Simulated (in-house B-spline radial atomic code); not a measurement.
# Po⁵⁺: binding energies from hole states

Aim: binding energies of the shells of Po⁵⁺, from runs with electrons taken out, set against the orbital energies of the parent.

Program: in-house B-spline radial atomic code version 1. Level of theory: Dirac-Hartree-Fock, average of configuration, Fermi nucleus, basis-set limit. These are calculated values, not measurements, unless marked.

### 1 The atom as given

| Property | Result |
| --- | --- |
| element | polonium (Z = 84) |
| charge | +5 |
| electrons | 79 |
| configuration | [Xe] 4f14 5d10 6s1 |
| Hamiltonian | Dirac-Coulomb |
| nucleus | Fermi, rms radius 5.563 fm |

Outer shells as boxes (Hund's rule):

[Xe] 4f14 5d10 6s1
```
[Xe] core
4f [↑↓][↑↓][↑↓][↑↓][↑↓][↑↓][↑↓]
5d [↑↓][↑↓][↑↓][↑↓][↑↓]
6s [↑ ]
```

The boxes draw the filling by Hund's rule, which heavy ions in jj coupling don't follow; these runs average over all states of the configuration.

Input settings:

```ini
Z = 84
electrons = 79.0
configuration = [Xe] 4f14 5d10 6s1
hamiltonian = dirac
method = hf
spin_polarised = False
nucleus = fermi
rms_radius = 5.5628
mass_number = 209
atomic_mass = 208.982430361
speed_of_light = 137.035999084
```

The reference is known from an earlier run: -22225.696664 hartree in all. Up to eight levels, counted from the top:

| orbital | occupation | energy (eV) | <r> (bohr) |
| --- | --- | --- | --- |
| 4f5/2 | 6 | -259.24 | 0.4245 |
| 4f7/2 | 8 | -253.07 | 0.4303 |
| 5s1/2 | 2 | -251.43 | 0.8187 |
| 5p1/2 | 2 | -201.14 | 0.8672 |
| 5p3/2 | 4 | -173.17 | 0.9470 |
| 5d3/2 | 4 | -98.648 | 1.119 |
| 5d5/2 | 6 | -94.919 | 1.154 |
| 6s1/2 | 1 | -69.417 | 1.866 |

### 2 The 3d5/2 hole

In configurations, a minus sign after the shell means j = l − 1/2 and a plus sign j = l + 1/2; the count of electrons follows.

Changes to the settings of step 1:

```diff
@@ -1,4 +1,4 @@
 Z = 84
-electrons = 79.0
-configuration = [Xe] 4f14 5d10 6s1
+electrons = 78.0
+configuration = 1s2 2s2 2p6 3s2 3p6 3d-4 3d+5 4s2 4p6 4d10 4f14 5s2 5p6 5d10 6s1
 hamiltonian = dirac
```

The program writes no log. Results of the run, from its result record (rounded, main fields):

```text
{
  "status": "converged",
  "scf [iteration, energy, orbital gradient]": [
    [1, -22113.9528552, 1.14],
    [2, -22122.0205343, 0.37],
    [3, -22124.5137998, 0.0982],
    [4, -22124.6200423, 0.0319],
    [5, -22124.6301272, 0.00815],
    [6, -22124.6310632, 0.0033],
    [7, -22124.6311767, 0.000208],
    [8, -22124.6311772, 2.71e-05],
    [9, -22124.6311772, 1.72e-06],
    [10, -22124.6311772, 8.23e-08]
  ],
  "energy [hartree]": {"total": -22124.6311772, "kinetic": 25973.4760333, "nuclear": -55903.249692, "coulomb": 8192.85006436, "exact_exchange": -387.707582928},
  "breit [hartree]": {"gaunt": 30.03188, "retardation": -3.176164, "frequency_dependence": -0.6356995},
  "qed [hartree]": {"self_energy": 23.13482, "uehling": -5.068024, "wichmann_kroll": 0.2409791},
  "total_with_corrections [hartree]": -22080.0687055,
  "orbitals [hartree, bohr; first row names the columns]": [
    ["name", "occ", "eps", "<r>"],
    ["1s1/2", 2.0, -3451.1615, 0.015539],
    ["2s1/2", 2.0, -633.64335, 0.064617],
    ["2p1/2", 2.0, -608.35182, 0.052969],
    ["2p3/2", 4.0, -517.75375, 0.062068],
    ["3s1/2", 2.0, -159.98469, 0.16734],
    ["3p1/2", 2.0, -148.75606, 0.15809],
    ["3p3/2", 4.0, -127.80585, 0.17453],
    ["3d3/2", 4.0, -109.90481, 0.15135],
    ["3d5/2", 5.0, -105.48861, 0.15726],
    ["4s1/2", 2.0, -41.253327, 0.36692],
    ["4p1/2", 2.0, -36.241044, 0.36721],
    ["4p3/2", 4.0, -30.944339, 0.39992],
    ["4d3/2", 4.0, -22.813622, 0.40084],
    ["4d5/2", 6.0, -21.772117, 0.41088],
    ["4f5/2", 6.0, -11.097485, 0.41201],
    ["4f7/2", 8.0, -10.806636, 0.4186],
    ["5s1/2", 2.0, -10.226446, 0.80456],
    ["5p1/2", 2.0, -8.3460365, 0.84858],
    ["5p3/2", 4.0, -7.2604806, 0.92451],
    ["5d3/2", 4.0, -4.4342538, 1.0725],
    ["5d5/2", 6.0, -4.2775686, 1.1049],
    ["6s1/2", 1.0, -3.1125621, 1.7757]
  ],
  "sum_r [bohr^k]": {"-1": 665.5859, "1": 35.9119, "2": 30.60361},
  "energy_minus_base [hartree]": 101.065487,
  "energy_minus_base_with_corrections [hartree]": 100.934231
}
```

It took 1.2 s on 1 thread, shared host.

energy_minus_base is the energy less that of the reference run.

### 3 The 4s hole

Changes to the settings of step 2:

```diff
@@ -2,3 +2,3 @@
 electrons = 78.0
-configuration = 1s2 2s2 2p6 3s2 3p6 3d-4 3d+5 4s2 4p6 4d10 4f14 5s2 5p6 5d10 6s1
+configuration = 1s2 2s2 2p6 3s2 3p6 3d10 4s1 4p6 4d10 4f14 5s2 5p6 5d10 6s1
 hamiltonian = dirac
```

Result record:

```text
{
  "status": "converged",
  "scf [iteration, energy, orbital gradient]": [
    [1, -22176.7446272, 1.14],
    [2, -22184.7404571, 0.514],
    [3, -22186.4943816, 0.107],
    [4, -22186.5869515, 0.0384],
    [5, -22186.5979727, 0.0254],
    [6, -22186.5988779, 0.00389],
    [7, -22186.5989611, 0.0047],
    [8, -22186.5989917, 0.00078],
    [9, -22186.5989917, 0.000545],
    [10, -22186.5989917, 1.94e-05],
    [11, -22186.5989917, 2.97e-06],
    [12, -22186.5989917, 6.3e-07]
  ],
  "energy [hartree]": {"total": -22186.5989917, "kinetic": 26012.8339399, "nuclear": -56060.3714748, "coulomb": 8251.51041382, "exact_exchange": -390.571870676},
  "breit [hartree]": {"gaunt": 30.12938, "retardation": -3.193627, "frequency_dependence": -0.6379356},
  "qed [hartree]": {"self_energy": 23.04441, "uehling": -5.047609, "wichmann_kroll": 0.2400455},
  "total_with_corrections [hartree]": -22142.0299244,
  "orbitals [hartree, bohr; first row names the columns]": [
    ["name", "occ", "eps", "<r>"],
    ["1s1/2", 2.0, -3448.8344, 0.015539],
    ["2s1/2", 2.0, -631.18129, 0.064645],
    ["2p1/2", 2.0, -605.83678, 0.052978],
    ["2p3/2", 4.0, -515.40507, 0.062107],
    ["3s1/2", 2.0, -158.59695, 0.16798],
    ["3p1/2", 2.0, -147.23774, 0.15865],
    ["3p3/2", 4.0, -126.66247, 0.17513],
    ["3d3/2", 4.0, -108.23684, 0.15215],
    ["3d5/2", 6.0, -103.92802, 0.15714],
    ["4s1/2", 1.0, -40.939379, 0.37166],
    ["4p1/2", 2.0, -35.774069, 0.3694],
    ["4p3/2", 4.0, -30.566555, 0.40243],
    ["4d3/2", 4.0, -22.535971, 0.40411],
    ["4d5/2", 6.0, -21.547596, 0.41467],
    ["4f5/2", 6.0, -10.907414, 0.41775],
    ["4f7/2", 8.0, -10.674302, 0.42327],
    ["5s1/2", 2.0, -10.179221, 0.80687],
    ["5p1/2", 2.0, -8.3207372, 0.85126],
    ["5p3/2", 4.0, -7.2386727, 0.92728],
    ["5d3/2", 4.0, -4.4184895, 1.0768],
    ["5d5/2", 6.0, -4.2671373, 1.1084],
    ["6s1/2", 1.0, -3.2468773, 1.776]
  ],
  "sum_r [bohr^k]": {"-1": 667.4561, "1": 35.89615, "2": 30.7489},
  "energy_minus_base [hartree]": 39.0976725,
  "energy_minus_base_with_corrections [hartree]": 38.9730125
}
```

Wall time 1.4 s (1 thread, shared host).

### 4 The 4p1/2 hole

Changes to the settings of step 3:

```diff
@@ -2,3 +2,3 @@
 electrons = 78.0
-configuration = 1s2 2s2 2p6 3s2 3p6 3d10 4s1 4p6 4d10 4f14 5s2 5p6 5d10 6s1
+configuration = 1s2 2s2 2p6 3s2 3p6 3d10 4s2 4p-1 4p+4 4d10 4f14 5s2 5p6 5d10 6s1
 hamiltonian = dirac
```

Result record:

```text
{
  "status": "converged",
  "scf [iteration, energy, orbital gradient]": [
    [1, -22181.7750655, 1.18],
    [2, -22189.7820857, 0.361],
    [3, -22191.523101, 0.0968],
    [4, -22191.6150467, 0.0328],
    [5, -22191.6259431, 0.00792],
    [6, -22191.6267467, 0.00259],
    [7, -22191.6268347, 0.000181],
    [8, -22191.626835, 2.93e-05],
    [9, -22191.626835, 1.58e-06],
    [10, -22191.626835, 1.01e-07]
  ],
  "energy [hartree]": {"total": -22191.626835, "kinetic": 26019.7615841, "nuclear": -56071.3704021, "coulomb": 8250.91343877, "exact_exchange": -390.931455745},
  "breit [hartree]": {"gaunt": 30.07742, "retardation": -3.187412, "frequency_dependence": -0.6387328},
  "qed [hartree]": {"self_energy": 23.12056, "uehling": -5.063663, "wichmann_kroll": 0.2407496},
  "total_with_corrections [hartree]": -22147.043342,
  "orbitals [hartree, bohr; first row names the columns]": [
    ["name", "occ", "eps", "<r>"],
    ["1s1/2", 2.0, -3448.962, 0.015538],
    ["2s1/2", 2.0, -631.2655, 0.064636],
    ["2p1/2", 2.0, -605.82836, 0.052984],
    ["2p3/2", 4.0, -515.45998, 0.062104],
    ["3s1/2", 2.0, -158.67696, 0.16781],
    ["3p1/2", 2.0, -147.16916, 0.15881],
    ["3p3/2", 4.0, -126.68926, 0.17513],
    ["3d3/2", 4.0, -108.22653, 0.15213],
    ["3d5/2", 6.0, -103.94395, 0.15713],
    ["4s1/2", 2.0, -40.803733, 0.36874],
    ["4p1/2", 1.0, -36.041042, 0.37079],
    ["4p3/2", 4.0, -30.705657, 0.40205],
    ["4d3/2", 4.0, -22.397696, 0.40456],
    ["4d5/2", 6.0, -21.593292, 0.41446],
    ["4f5/2", 6.0, -10.861637, 0.41806],
    ["4f7/2", 8.0, -10.6909, 0.42313],
    ["5s1/2", 2.0, -10.200965, 0.80674],
    ["5p1/2", 2.0, -8.2967852, 0.85131],
    ["5p3/2", 4.0, -7.2461443, 0.92685],
    ["5d3/2", 4.0, -4.4125107, 1.0777],
    ["5d5/2", 6.0, -4.2694921, 1.108],
    ["6s1/2", 1.0, -3.1083785, 1.7783]
  ],
  "sum_r [bohr^k]": {"-1": 667.5873, "1": 35.89519, "2": 30.74693},
  "energy_minus_base [hartree]": 34.0698293,
  "energy_minus_base_with_corrections [hartree]": 33.9595949
}
```

It took 1.2 s on 1 thread, shared host.

### 5 The 4p3/2 hole

Input settings:

```ini
Z = 84
electrons = 78.0
configuration = 1s2 2s2 2p6 3s2 3p6 3d10 4s2 4p-2 4p+3 4d10 4f14 5s2 5p6 5d10 6s1
hamiltonian = dirac
method = hf
spin_polarised = False
nucleus = fermi
rms_radius = 5.5628
mass_number = 209
atomic_mass = 208.982430361
speed_of_light = 137.035999084
```

Result record:

```text
{
  "status": "converged",
  "scf [iteration, energy, orbital gradient]": [
    [1, -22186.9770943, 1.14],
    [2, -22194.9756316, 0.336],
    [3, -22196.6415932, 0.0965],
    [4, -22196.7318403, 0.0329],
    [5, -22196.7427866, 0.00788],
    [6, -22196.743576, 0.0026],
    [7, -22196.7436582, 0.000143],
    [8, -22196.7436584, 2.7e-05],
    [9, -22196.7436584, 1.6e-06],
    [10, -22196.7436584, 8.12e-08]
  ],
  "energy [hartree]": {"total": -22196.7436584, "kinetic": 26038.5391979, "nuclear": -56100.3020766, "coulomb": 8256.30261425, "exact_exchange": -391.283394049},
  "breit [hartree]": {"gaunt": 30.12853, "retardation": -3.187912, "frequency_dependence": -0.6297777},
  "qed [hartree]": {"self_energy": 23.11871, "uehling": -5.065945, "wichmann_kroll": 0.2408743},
  "total_with_corrections [hartree]": -22152.1046791,
  "orbitals [hartree, bohr; first row names the columns]": [
    ["name", "occ", "eps", "<r>"],
    ["1s1/2", 2.0, -3448.6946, 0.015538],
    ["2s1/2", 2.0, -631.11175, 0.064639],
    ["2p1/2", 2.0, -605.73765, 0.052978],
    ["2p3/2", 4.0, -515.2766, 0.062112],
    ["3s1/2", 2.0, -158.55869, 0.16784],
    ["3p1/2", 2.0, -147.1497, 0.15865],
    ["3p3/2", 4.0, -126.53415, 0.17533],
    ["3d3/2", 4.0, -108.13402, 0.15217],
    ["3d5/2", 6.0, -103.81451, 0.15716],
    ["4s1/2", 2.0, -40.763551, 0.36873],
    ["4p1/2", 2.0, -35.871889, 0.36941],
    ["4p3/2", 3.0, -30.697529, 0.40406],
    ["4d3/2", 4.0, -22.521304, 0.40433],
    ["4d5/2", 6.0, -21.447981, 0.41507],
    ["4f5/2", 6.0, -10.86965, 0.41852],
    ["4f7/2", 8.0, -10.609423, 0.42418],
    ["5s1/2", 2.0, -10.195202, 0.80721],
    ["5p1/2", 2.0, -8.3222027, 0.85146],
    ["5p3/2", 4.0, -7.2312575, 0.92645],
    ["5d3/2", 4.0, -4.4181548, 1.0771],
    ["5d5/2", 6.0, -4.2639288, 1.1092],
    ["6s1/2", 1.0, -3.1076877, 1.7787]
  ],
  "sum_r [bohr^k]": {"-1": 667.9318, "1": 35.88722, "2": 30.7566},
  "energy_minus_base [hartree]": 28.9530058,
  "energy_minus_base_with_corrections [hartree]": 28.8982578
}
```

Wall time 1.2 s (1 thread, shared host).

(Continued in part 2 of 2.)
